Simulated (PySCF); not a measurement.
# RbH: changing the method, part 3 of 3

PySCF 2.14.0; each run moves one setting of the base script, with the edits that it forces.

**6. EOM-EA**

Edit 4 changes step after the SCF: mp2 → eomea; number of roots: none → 8.

The input, input.py:

```python
from pyscf import gto, scf, cc

mol = gto.M(
    atom='Rb 0 0 0; H 0 0 2.737',
    basis='lanl2dz',
    ecp={'Rb': 'lanl2dz'},
    charge=0,
    spin=0,
    verbose=4,
)
mf = scf.RHF(mol)
mf.kernel()
mycc = cc.CCSD(mf)
mycc.kernel()
e = mycc.eaccsd(nroots=8)[0]
print('roots (eV) =', (e*27.211386).round(3))
mf.dip_moment()
print('orbital energies (hartree):', mf.mo_energy[..., max(0, mol.nelec[1]-3):mol.nelec[0]+3].round(4))
```

On the command line:

```
$ python input.py
```

Log:

```text
[... 36 set-up lines left out, the same as in an earlier log ...]
init E= -23.9680056827636
  HOMO = -0.210071991900989  LUMO = -0.0160625571873905  gap/eV = 5.27927
cycle= 1 E= -24.0745651940376  delta_E= -0.107  |g|= 0.152  |ddm|= 1.15
  HOMO = -0.168184555478025  LUMO = -0.00702160879029501  gap/eV = 4.38547
cycle= 2 E= -24.091728377836  delta_E= -0.0172  |g|= 0.0131  |ddm|= 0.303
  HOMO = -0.210802383514598  LUMO = -0.00536678507891342  gap/eV = 5.59019
cycle= 3 E= -24.0919557476784  delta_E= -0.000227  |g|= 0.0037  |ddm|= 0.0497
  HOMO = -0.212369576323294  LUMO = -0.00529038432672113  gap/eV = 5.63491
cycle= 4 E= -24.091985409955  delta_E= -2.97e-05  |g|= 0.00078  |ddm|= 0.02
  HOMO = -0.212241423215516  LUMO = -0.00535333054963649  gap/eV = 5.62971
cycle= 5 E= -24.0919876861501  delta_E= -2.28e-06  |g|= 0.000109  |ddm|= 0.00526
  HOMO = -0.212121727946151  LUMO = -0.00537232577535818  gap/eV = 5.62594
cycle= 6 E= -24.0919877198413  delta_E= -3.37e-08  |g|= 6.77e-06  |ddm|= 0.000594
  HOMO = -0.212126811256991  LUMO = -0.00537262571773822  gap/eV = 5.62607
cycle= 7 E= -24.0919877199601  delta_E= -1.19e-10  |g|= 1.75e-06  |ddm|= 4.7e-05
  HOMO = -0.21212746193221  LUMO = -0.00537274027958645  gap/eV = 5.62608
Extra cycle  E= -24.0919877199665  delta_E= -6.39e-12  |g|= 5.84e-07  |ddm|= 1.17e-05
converged SCF energy = -24.0919877199665

******** <class 'pyscf.cc.ccsd.CCSD'> ********
CC2 = 0
CCSD nocc = 5, nmo = 14
max_cycle = 50
direct = 0
conv_tol = 1e-07
conv_tol_normt = 1e-05
diis_space = 6
diis_start_cycle = 0
diis_start_energy_diff = 1e+09
Init t2, MP2 energy = -24.1069993127268  E_corr(MP2) -0.0150115927603447
Init E_corr(CCSD) = -0.0150115927609088
cycle = 1  E_corr(CCSD) = -0.0198381699046995  dE = -0.00482657714  norm(t1,t2) = 0.0512611
cycle = 2  E_corr(CCSD) = -0.0224145116190774  dE = -0.00257634171  norm(t1,t2) = 0.0337299
cycle = 3  E_corr(CCSD) = -0.0255846456454084  dE = -0.00317013403  norm(t1,t2) = 0.0233239
cycle = 4  E_corr(CCSD) = -0.0265252864500746  dE = -0.000940640805  norm(t1,t2) = 0.0120093
cycle = 5  E_corr(CCSD) = -0.0263150118277884  dE = 0.000210274622  norm(t1,t2) = 0.00584128
cycle = 6  E_corr(CCSD) = -0.0264350643212526  dE = -0.000120052493  norm(t1,t2) = 0.00264431
cycle = 7  E_corr(CCSD) = -0.026512970483051  dE = -7.79061618e-05  norm(t1,t2) = 0.000739216
cycle = 8  E_corr(CCSD) = -0.0265060687515804  dE = 6.90173147e-06  norm(t1,t2) = 0.000388669
cycle = 9  E_corr(CCSD) = -0.0265127172332647  dE = -6.64848168e-06  norm(t1,t2) = 0.000119957
cycle = 10  E_corr(CCSD) = -0.0265121273703331  dE = 5.89862932e-07  norm(t1,t2) = 5.00466e-05
cycle = 11  E_corr(CCSD) = -0.0265115340186894  dE = 5.93351644e-07  norm(t1,t2) = 1.04714e-05
cycle = 12  E_corr(CCSD) = -0.0265110838211066  dE = 4.50197583e-07  norm(t1,t2) = 4.23916e-06
cycle = 13  E_corr(CCSD) = -0.0265107296368997  dE = 3.54184207e-07  norm(t1,t2) = 2.14266e-06
cycle = 14  E_corr(CCSD) = -0.0265107087848985  dE = 2.08520012e-08  norm(t1,t2) = 2.55922e-07
CCSD converged
E(CCSD) = -24.11849842875137  E_corr = -0.02651070878489853

******** <class 'pyscf.cc.eom_rccsd.EOMEA'> ********
max_space = 20
max_cycle = 50
conv_tol = 1e-07
partition = None
EOM-CCSD root 0 E = -0.005083576190049931  qpwt = 0.988267  conv = True
EOM-CCSD root 1 E = 0.01860380464809231  qpwt = 0.989368  conv = True
EOM-CCSD root 2 E = 0.01860380619132318  qpwt = 0.989368  conv = True
EOM-CCSD root 3 E = 0.05114976499671991  qpwt = 0.890731  conv = True
EOM-CCSD root 4 E = 0.07867137414485675  qpwt = 0.10291  conv = True
EOM-CCSD root 5 E = 0.08667937779210547  qpwt = 0.835742  conv = True
EOM-CCSD root 6 E = 0.08667938089574036  qpwt = 0.835742  conv = True
EOM-CCSD root 7 E = 0.1044352056591611  qpwt = 0.105453  conv = True
roots (eV) = [-0.138  0.506  0.506  1.392  2.141  2.359  2.359  2.842]
Dipole moment(X, Y, Z, Debye):  0.00000,  0.00000, -10.45988
orbital energies (hartree): [-0.8013 -0.7941 -0.2121 -0.0054  0.02    0.02  ]
```

Run time: 0.9 s. Hardware: 1 thread, shared host.

Result: E(SCF) = -24.091988 Eh (no change), 7 cycles, E(CCSD) − E(SCF) = -0.02651 Eh, μ = 10.46 D, attachment roots -0.138, 0.506, 0.506, 1.392, 2.141 eV.

Positive EA roots mean that the added electron is unbound.

**7. O3lyp (RKS)**

Edit 5 changes functional: none (Hartree–Fock) → o3lyp; SCF type: RHF → RKS; step after the SCF: mp2 → analyze.

The input, input.py:

```python
from pyscf import gto, dft

mol = gto.M(
    atom='Rb 0 0 0; H 0 0 2.737',
    basis='lanl2dz',
    ecp={'Rb': 'lanl2dz'},
    charge=0,
    spin=0,
    verbose=4,
)
mf = dft.RKS(mol, xc='o3lyp')
mf.kernel()
mf.mulliken_pop()
mf.dip_moment()
print('orbital energies (hartree):', mf.mo_energy[..., max(0, mol.nelec[1]-3):mol.nelec[0]+3].round(4))
```

On the command line:

```
$ python input.py
```

Log:

```text
[... 20 set-up lines left out, the same as in an earlier log ...]
******** <class 'pyscf.dft.rks.RKS'> ********
method = RKS
[... 12 set-up lines left out, the same as in an earlier log ...]
XC library pyscf.dft.libxc version 7.0.0
    S. Lehtola, C. Steigemann, M. J.T. Oliveira, and M. A.L. Marques.,  SoftwareX 7, 1–5 (2018)
XC functionals = o3lyp
    W.-M. Hoe, A. J. Cohen, and N. C. Handy.,  Chem. Phys. Lett. 341, 319–328 (2001)
    A. J. Cohen and N. C. Handy.,  Mol. Phys. 99, 607 (2001)
radial grids:
    Treutler-Ahlrichs [JCP 102, 346 (1995); DOI:10.1063/1.469408] (M4) radial grids
[... 1 set-up line left out, the same as in an earlier log ...]
becke partition: Becke, JCP 88, 2547 (1988); DOI:10.1063/1.454033
pruning grids: <function nwchem_prune>
grids dens level: 3
symmetrized grids: False
atomic radii adjust function: <function treutler_atomic_radii_adjust>
small_rho_cutoff = 0
[... 2 set-up lines left out, the same as in an earlier log ...]
tot grids = 31720
init E= -24.3877795889189
  HOMO = -0.216247027689341  LUMO = -0.04664724076389  gap/eV = 4.61505
cycle= 1 E= -24.3763905181501  delta_E= 0.0114  |g|= 0.242  |ddm|= 1.17
  HOMO = -0.0855792961496959  LUMO = -0.0158982357291672  gap/eV = 1.89612
cycle= 2 E= -23.9519193065664  delta_E= 0.424  |g|= 0.252  |ddm|= 1.67
  HOMO = -0.243612555867855  LUMO = -0.0609223803157219  gap/eV = 4.97125
cycle= 3 E= -24.3832863418335  delta_E= -0.431  |g|= 0.217  |ddm|= 1.66
  HOMO = -0.198496518895503  LUMO = -0.0560808674775722  gap/eV = 3.87533
cycle= 4 E= -24.402367242883  delta_E= -0.0191  |g|= 0.164  |ddm|= 0.131
  HOMO = -0.167017987491452  LUMO = -0.0646120920979006  gap/eV = 2.78661
cycle= 5 E= -24.417992861233  delta_E= -0.0156  |g|= 0.115  |ddm|= 0.149
  HOMO = -0.161051438612931  LUMO = -0.0668308798675866  gap/eV = 2.56387
cycle= 6 E= -24.4215642428918  delta_E= -0.00357  |g|= 0.102  |ddm|= 0.0481
  HOMO = -0.146363421409092  LUMO = -0.072657458098619  gap/eV = 2.00564
cycle= 7 E= -24.4287350886813  delta_E= -0.00717  |g|= 0.0619  |ddm|= 0.106
  HOMO = -0.132983977497289  LUMO = -0.0682261005713987  gap/eV = 1.76215
cycle= 8 E= -24.4324030990597  delta_E= -0.00367  |g|= 0.0173  |ddm|= 0.102
  HOMO = -0.129534806219899  LUMO = -0.0668981074005888  gap/eV = 1.70443
cycle= 9 E= -24.4327242440888  delta_E= -0.000321  |g|= 0.00246  |ddm|= 0.0359
  HOMO = -0.12909435795306  LUMO = -0.0667033061751465  gap/eV = 1.69775
cycle= 10 E= -24.4327305328469  delta_E= -6.29e-06  |g|= 0.000558  |ddm|= 0.00451
  HOMO = -0.128984570655625  LUMO = -0.0666844722152642  gap/eV = 1.69527
cycle= 11 E= -24.4327308745505  delta_E= -3.42e-07  |g|= 7.88e-06  |ddm|= 0.00131
  HOMO = -0.128982783176015  LUMO = -0.0666837180847035  gap/eV = 1.69524
cycle= 12 E= -24.4327308746084  delta_E= -5.79e-11  |g|= 6.74e-07  |ddm|= 1.47e-05
  HOMO = -0.128982295537549  LUMO = -0.0666836513959685  gap/eV = 1.69523
Extra cycle  E= -24.4327308746054  delta_E= 2.97e-12  |g|= 1.81e-06  |ddm|= 5.7e-06
converged SCF energy = -24.4327308746054
 ** Mulliken pop  **
pop of  0 Rb 4s           1.99706
pop of  0 Rb 5s           0.38406
pop of  0 Rb 6s           0.22865
pop of  0 Rb 4px          1.99376
pop of  0 Rb 4py          1.99376
pop of  0 Rb 4pz          1.99349
pop of  0 Rb 5px          0.00799
pop of  0 Rb 5py          0.00799
pop of  0 Rb 5pz          0.10204
pop of  0 Rb 6px         -0.00175
pop of  0 Rb 6py         -0.00175
pop of  0 Rb 6pz          0.01916
pop of  1 H 1s            0.37838
pop of  1 H 2s            0.89715
 ** Mulliken atomic charges  **
charge of    0Rb =      0.27553
charge of    1H =     -0.27553
Dipole moment(X, Y, Z, Debye):  0.00000, -0.00000, -8.52652
orbital energies (hartree): [-0.6232 -0.6163 -0.129  -0.0667 -0.018  -0.018 ]
```

Run time: 1.2 s. Hardware: 1 thread, shared host.

Outcome: E(SCF) = -24.432731 Eh, 12 cycles, μ = 8.53 D.

**8. All runs together**

What follows sums up all 3 parts.

```csv
run,E(SCF) (hartree),from base (eV),cycles,gap (eV),SCF dipole (D),after the SCF
base,-24.091988,0,7,5.62,10.46,MP2 correlation -0.408 eV
population analysis,-24.091988,0.0000,7,5.62,10.46,n/a
EOM-EA,-24.091988,0.0000,7,5.62,10.46,"CCSD correlation -0.721 eV, first root -0.14 eV"
geometry optimisation,-24.091988,0.0000,7,5.62,n/a,"bond 2.518 Å, -0.062 eV"
EOM-EA,-24.091988,0.0000,7,5.62,10.46,"CCSD correlation -0.721 eV, first root -0.14 eV"
o3lyp (RKS),-24.432731,not comparable,12,1.70,8.53,n/a
```

SCF columns refer to the geometry typed in the script.

Wall time on 1 thread, shared host, start-up included: base 0.92 s; population analysis 0.71 s; EOM-EA 0.94 s; geometry optimisation 1.5 s; EOM-EA 0.9 s; o3lyp (RKS) 1.2 s.

What this shows: Total energies of different functionals can't be compared with each other; differences within one functional can.
